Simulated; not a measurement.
# NaSe (quartet): the correlation ladder, aug-cc-pVDZ, part 2 of 2

Gaussian basis; aug-cc-pVDZ, core rule «outside noble gas», up to 19 orbitals frozen.

## Step 7: CCSDT(Q) on ROHF

File in.yaml:

```yaml
crystal:
  periodic: [false, false, false]
  atoms:
    - {symbol: Se, position_ang: [0.000000, 0.000000, 0.000000]}
    - {symbol: Na, position_ang: [0.000000, 0.000000, 2.781000]}
basis:
  gaussian: {orbitals: aug-cc-pVDZ}
magnetization: {spin_polarized: false, initial_magnetization: 3}
correlation: {method: ccsdt_q, electrons: outside_noble_gas}
```

The run is started by

```bash
$ dft run in.yaml --threads 1 --pin off --events-out ev --progress --plain --max-ram 2393MiB
```

Output:

```text
Functional definition: HF
  name "HF"
  cite "Fock, Z. Phys. 61, 126 (1930) doi:10.1007/BF01340294"
  parent pbe
  exchange = exact_x
  correlation = 0
1084 factors; integrals over basis functions are off by at most 1.5e-7 eV
mean field evaluation 1: about -69705.3430 eV, gradient 5.4e0 eV
mean field evaluation 2: about -69705.3488 eV, gradient 5.4e0 eV
mean field evaluation 4: about -69705.7293 eV, gradient 4.6e-1 eV
mean field evaluation 8: about -69705.7342 eV, gradient 1.3e-1 eV
mean field evaluation 16: about -69705.6973 eV, gradient 2.5e0 eV
mean field evaluation 32: about -69705.3969 eV, gradient 3.1e-1 eV
mean field evaluation 64: about -69705.7319 eV, gradient 1.8e-1 eV
mean field evaluation 96: about -69705.2807 eV, gradient 3.3e0 eV
mean field evaluation 128: about -69704.2249 eV, gradient 8.4e-1 eV
mean field evaluation 160: about -69702.8704 eV, gradient 3.9e-2 eV
mean field evaluation 192: about -69702.7269 eV, gradient 1.3e0 eV
mean field evaluation 224: about -69703.4820 eV, gradient 7.1e-1 eV
mean field evaluation 256: about -69702.2294 eV, gradient 1.4e0 eV
mean field evaluation 288: about -69702.1226 eV, gradient 6.6e0 eV
mean field evaluation 320: about -69704.1878 eV, gradient 1.4e-4 eV
mean field -69705.73468762 eV, -2561.6385015260 hartree, gradient 2.8e-6 eV, S^2 3.750000; 18 other end points of the search recorded, 0 dependent functions left out
mean field evaluation 352: about -69705.8282 eV, gradient 1.3e0 eV
mean field evaluation 384: about -69705.0670 eV, gradient 4.8e0 eV
determinant -69705.73468762 eV, -2561.6385015260 hartree, with singles and doubles -69708.43258061 eV, -2561.7376472648 hartree
determinant -69705.36357921 eV, -2561.6248635436 hartree, with singles and doubles -69708.06918262 eV, -2561.7242926351 hartree
determinant -69704.18776551 eV, -2561.5816531872 hartree, with singles and doubles -69706.88583428 eV, -2561.6808053857 hartree
determinant -69703.80837250 eV, -2561.5677107509 hartree, with singles and doubles -69706.58547844 eV, -2561.6697675120 hartree
determinant -69703.73536026 eV, -2561.5650276009 hartree, with singles and doubles -69706.43132622 eV, -2561.6641025224 hartree
determinant -69703.63458605 eV, -2561.5613242168 hartree, with singles and doubles -69706.32895621 eV, -2561.6603404939 hartree
determinant -69703.25648896 eV, -2561.5474294050 hartree, with singles and doubles -69705.89830622 eV, -2561.6445143987 hartree
determinant -69702.87036269 eV, -2561.5332395265 hartree, with no singles and doubles
determinant -69702.32391363 eV, -2561.5131578939 hartree, with no singles and doubles
determinant -69705.73468762 eV, -2561.6385015260 hartree, with singles and doubles -69708.44386964 eV, -2561.7380621288 hartree
determinant -69705.36357921 eV, -2561.6248635436 hartree, with singles and doubles -69708.07956388 eV, -2561.7246741393 hartree
determinant -69704.18776551 eV, -2561.5816531872 hartree, with singles and doubles -69706.89122739 eV, -2561.6810035785 hartree
determinant -69703.80837250 eV, -2561.5677107509 hartree, with singles and doubles -69706.60455736 eV, -2561.6704686494 hartree
determinant -69703.73536026 eV, -2561.5650276009 hartree, with singles and doubles -69706.44003871 eV, -2561.6644227004 hartree
determinant -69703.63458605 eV, -2561.5613242168 hartree, with singles and doubles -69706.34227527 eV, -2561.6608299603 hartree
determinant -69703.25648896 eV, -2561.5474294050 hartree, with singles and doubles -69705.90594709 eV, -2561.6447951953 hartree
determinant -69705.73468762 eV, -2561.6385015260 hartree, with singles and doubles -69708.44412120 eV, -2561.7380713737 hartree
determinant -69705.36357921 eV, -2561.6248635436 hartree, with singles and doubles -69708.08010145 eV, -2561.7246938946 hartree
19 core orbitals not correlated: weight in the atoms' cores, before any rotation towards them, 1.000 or more for the frozen orbitals, at most 0.000 for the correlated occupied ones
reference -69705.73468762 eV, -2561.6385015260 hartree; 5, 2 occupied and 39, 42 virtual orbitals, 1084 factors
second order -2.19342136 eV of doubles, -0.06910017 eV of singles
cycle   1  -2.60551588 eV  change   -3.4e-1 eV  update   4.8e-2
cycle   2  -2.76213332 eV  change   -1.6e-1 eV  update   2.2e-2
cycle   3  -2.77420113 eV  change   -1.2e-2 eV  update   1.0e-2
cycle   4  -2.77406981 eV  change    1.3e-4 eV  update   6.2e-3
cycle   5  -2.77220512 eV  change    1.9e-3 eV  update   3.2e-3
cycle   6  -2.77292765 eV  change   -7.2e-4 eV  update   2.0e-3
cycle   7  -2.77440486 eV  change   -1.5e-3 eV  update   1.3e-3
cycle   8  -2.77428005 eV  change    1.2e-4 eV  update   6.3e-4
cycle   9  -2.77414368 eV  change    1.4e-4 eV  update   2.7e-4
cycle  10  -2.77424375 eV  change   -1.0e-4 eV  update   1.1e-4
cycle  11  -2.77431690 eV  change   -7.3e-5 eV  update   6.5e-5
cycle  12  -2.77430396 eV  change    1.3e-5 eV  update   3.5e-5
cycle  13  -2.77427360 eV  change    3.0e-5 eV  update   1.8e-5
cycle  14  -2.77426875 eV  change    4.8e-6 eV  update   8.3e-6
cycle  15  -2.77426902 eV  change   -2.7e-7 eV  update   4.6e-6
cycle  16  -2.77426930 eV  change   -2.7e-7 eV  update   2.5e-6
cycle  17  -2.77426898 eV  change    3.2e-7 eV  update   1.4e-6
cycle  18  -2.77426897 eV  change    2.9e-9 eV  update   9.5e-7
cycle  19  -2.77426911 eV  change   -1.4e-7 eV  update   3.7e-7
perturbative correction -0.00346984 eV, -0.0001275144 hartree
Total energy: -69708.51242657 eV, -2561.7405815498 hartree
```

Wall time 74 s (1 thread of Arm Neoverse N1, shared host); peak memory 0.37 GiB.

From the report: correlation -2.7777 eV; T1 0.021; largest double amplitude 0.04.

## Step 8: CCSDT(Q) on UHF

in.yaml: that of step 7 with these lines changed.

```diff
@@ -7,3 +7,3 @@
   gaussian: {orbitals: aug-cc-pVDZ}
-magnetization: {spin_polarized: false, initial_magnetization: 3}
+magnetization: {spin_polarized: true, initial_magnetization: 3}
 correlation: {method: ccsdt_q, electrons: outside_noble_gas}
```

The command is unchanged.

Output:

```text
Functional definition: HF
  name "HF"
  cite "Fock, Z. Phys. 61, 126 (1930) doi:10.1007/BF01340294"
  parent pbe
  exchange = exact_x
  correlation = 0
1084 factors; integrals over basis functions are off by at most 1.5e-7 eV
mean field evaluation 1: about -69705.3071 eV, gradient 5.1e0 eV
mean field evaluation 2: about -69705.3121 eV, gradient 5.1e0 eV
mean field evaluation 4: about -69705.8244 eV, gradient 9.0e-1 eV
mean field evaluation 8: about -69705.8462 eV, gradient 7.5e-4 eV
mean field evaluation 16: about -69705.8182 eV, gradient 9.0e-1 eV
mean field evaluation 32: about -69705.5022 eV, gradient 5.3e-1 eV
mean field evaluation 64: about -69705.4676 eV, gradient 5.5e-1 eV
mean field evaluation 96: about -69705.4358 eV, gradient 1.3e0 eV
mean field evaluation 128: about -69704.2153 eV, gradient 7.1e-1 eV
mean field evaluation 160: about -69703.8420 eV, gradient 3.8e-2 eV
mean field evaluation 192: about -69702.1005 eV, gradient 1.7e0 eV
mean field evaluation 224: about -69703.3700 eV, gradient 7.1e-3 eV
mean field evaluation 256: about -69702.5122 eV, gradient 3.5e0 eV
mean field evaluation 288: about -69702.1108 eV, gradient 5.8e0 eV
mean field evaluation 320: about -69704.3009 eV, gradient 3.6e-1 eV
mean field evaluation 352: about -69703.0194 eV, gradient 2.6e0 eV
mean field -69705.84623419 eV, -2561.6426007869 hartree, gradient 3.1e-6 eV, S^2 3.758495; 19 other end points of the search recorded, 0 dependent functions left out
determinant -69705.84623419 eV, -2561.6426007869 hartree, with singles and doubles -69708.44195000 eV, -2561.7379915835 hartree
determinant -69705.47088263 eV, -2561.6288068715 hartree, with singles and doubles -69708.07854522 eV, -2561.7246367041 hartree
determinant -69704.30233751 eV, -2561.5858636304 hartree, with singles and doubles -69706.89440599 eV, -2561.6811203902 hartree
determinant -69703.92169180 eV, -2561.5718751586 hartree, with singles and doubles -69706.59605122 eV, -2561.6701560545 hartree
determinant -69703.84319980 eV, -2561.5689906309 hartree, with singles and doubles -69706.44204122 eV, -2561.6644962914 hartree
determinant -69703.73888493 eV, -2561.5651571299 hartree, with singles and doubles -69706.34090801 eV, -2561.6607797143 hartree
determinant -69703.37000350 eV, -2561.5516009875 hartree, with singles and doubles -69705.90899867 eV, -2561.6449073390 hartree
determinant -69703.31680258 eV, -2561.5496458899 hartree, with singles and doubles -69706.01701232 eV, -2561.6488767674 hartree
determinant -69702.82787610 eV, -2561.5316781732 hartree, with singles and doubles -69705.38968693 eV, -2561.6258229847 hartree
determinant -69702.42993574 eV, -2561.5170541347 hartree, with no singles and doubles
determinant -69705.84623419 eV, -2561.6426007869 hartree, with singles and doubles -69708.45464789 eV, -2561.7384582223 hartree
determinant -69705.47088263 eV, -2561.6288068715 hartree, with singles and doubles -69708.09039126 eV, -2561.7250720381 hartree
determinant -69704.30233751 eV, -2561.5858636304 hartree, with singles and doubles -69706.90124537 eV, -2561.6813717328 hartree
determinant -69703.92169180 eV, -2561.5718751586 hartree, with singles and doubles -69706.61507352 eV, -2561.6708551111 hartree
determinant -69703.84319980 eV, -2561.5689906309 hartree, with singles and doubles -69706.45022993 eV, -2561.6647972210 hartree
determinant -69703.73888493 eV, -2561.5651571299 hartree, with singles and doubles -69706.35413155 eV, -2561.6612656708 hartree
determinant -69703.37000350 eV, -2561.5516009875 hartree, with singles and doubles -69705.91602002 eV, -2561.6451653689 hartree
determinant -69703.31680258 eV, -2561.5496458899 hartree, with singles and doubles -69706.03504002 eV, -2561.6495392731 hartree
determinant -69702.82787610 eV, -2561.5316781732 hartree, with singles and doubles -69705.39778504 eV, -2561.6261205845 hartree
determinant -69705.84623419 eV, -2561.6426007869 hartree, with singles and doubles -69708.45481380 eV, -2561.7384643196 hartree
determinant -69705.47088263 eV, -2561.6288068715 hartree, with singles and doubles -69708.09082068 eV, -2561.7250878190 hartree
19 core orbitals not correlated: weight in the atoms' cores, before any rotation towards them, 1.000 or more for the frozen orbitals, at most 0.000 for the correlated occupied ones
reference -69705.84623419 eV, -2561.6426007869 hartree; 5, 2 occupied and 39, 42 virtual orbitals, 1084 factors
second order -2.13484825 eV of doubles, -0.00000000 eV of singles
cycle   1  -2.48790325 eV  change   -3.5e-1 eV  update   5.0e-2
cycle   2  -2.65722047 eV  change   -1.7e-1 eV  update   2.3e-2
cycle   3  -2.67014278 eV  change   -1.3e-2 eV  update   1.0e-2
cycle   4  -2.67049513 eV  change   -3.5e-4 eV  update   6.2e-3
cycle   5  -2.66905955 eV  change    1.4e-3 eV  update   3.2e-3
cycle   6  -2.66971311 eV  change   -6.5e-4 eV  update   2.0e-3
cycle   7  -2.67095909 eV  change   -1.2e-3 eV  update   1.4e-3
cycle   8  -2.67094761 eV  change    1.1e-5 eV  update   6.5e-4
cycle   9  -2.67088251 eV  change    6.5e-5 eV  update   2.8e-4
cycle  10  -2.67096823 eV  change   -8.6e-5 eV  update   1.2e-4
cycle  11  -2.67104189 eV  change   -7.4e-5 eV  update   6.8e-5
cycle  12  -2.67102628 eV  change    1.6e-5 eV  update   3.6e-5
cycle  13  -2.67099858 eV  change    2.8e-5 eV  update   1.9e-5
cycle  14  -2.67099167 eV  change    6.9e-6 eV  update   8.6e-6
cycle  15  -2.67099080 eV  change    8.7e-7 eV  update   4.8e-6
cycle  16  -2.67099075 eV  change    5.7e-8 eV  update   2.6e-6
cycle  17  -2.67099051 eV  change    2.4e-7 eV  update   1.5e-6
cycle  18  -2.67099065 eV  change   -1.4e-7 eV  update   1.1e-6
cycle  19  -2.67099087 eV  change   -2.2e-7 eV  update   4.5e-7
perturbative correction -0.00333016 eV, -0.0001223813 hartree
Total energy: -69708.52055522 eV, -2561.7408802721 hartree
```

It took 72 s on 1 thread of Arm Neoverse N1, shared host; peak memory 0.33 GiB.

From the report: ⟨S²⟩ of the determinant 3.758 (pure quartet: 3.75); correlation -2.6743 eV; T1 0.019; largest double amplitude 0.04.

## Step 9: All levels against the top one

The yardstick is UCCSDT(Q), where the cluster series has nearly closed. Rows without a time come out of other runs: HF, MP2 and CCSD of CCSD(T), CCSDT of CCSDT(Q). The times of RCCSD(T), UCCSD(T) include forces.

```csv
method,energy from the lowest ROHF (kJ/mol),from UCCSDT(Q) (kJ/mol),time
ROHF,0.0,+268.8,
UHF,-10.8,+258.0,
RMP2,-218.3,+50.5,
UMP2,-216.7,+52.1,
CISD,-254.6,+14.2,11 s
RCCSD,-261.4,+7.4,
UCCSD,-262.5,+6.3,
RCCSD(T),-266.5,+2.3,36 s
UCCSD(T),-267.3,+1.5,31 s
BCCD(T),-266.5,+2.3,31 s
RCCSDT,-267.7,+1.1,
UCCSDT,-268.5,+0.3,
RCCSDT(Q),-268.0,+0.8,74 s
UCCSDT(Q),-268.8,0,72 s
```

Among the levels timed on like hardware and quicker than the yardstick, those that no quicker one beats, quickest first: CISD (11 s, +14.2 kJ/mol); UCCSD(T) (31 s, +1.5 kJ/mol).

## Step 10: Results

What follows sums up all 2 parts.

```
                         quantity                                                   value
    UCCSDT(Q) from the ROHF energy                                              -2.7859 eV
              RMP2 from UCCSDT(Q)                                            +50.5 kJ/mol
              UMP2 from UCCSDT(Q)                                            +52.1 kJ/mol
             RCCSD from UCCSDT(Q)                                             +7.4 kJ/mol
          RCCSD(T) from UCCSDT(Q)                                             +2.3 kJ/mol
          UCCSD(T) from UCCSDT(Q)                                             +1.5 kJ/mol
         RCCSDT(Q) from UCCSDT(Q)                                             +0.8 kJ/mol
levels within 1 kcal/mol (43 meV)  RCCSD(T), UCCSD(T), BCCD(T), RCCSDT, UCCSDT, RCCSDT(Q)
                    T1 diagnostic                                                   0.021
```

RCCSD(T) misses by +2.3 kJ/mol, 0.9 % of the correlation energy. These misses are within one basis, not against nature; the frozen cores of restricted and unrestricted runs differ, which can shift their rows.

With open shells the CI space here admits some triples and quadruples, so it is larger than plain CISD.

UCCSD(T) reaches 1.5 kJ/mol from the reference in 31 s, where UCCSDT(Q) took 72 s; the quickest level in the cost chart, CISD, takes 11 s and misses by 14.2 kJ/mol.
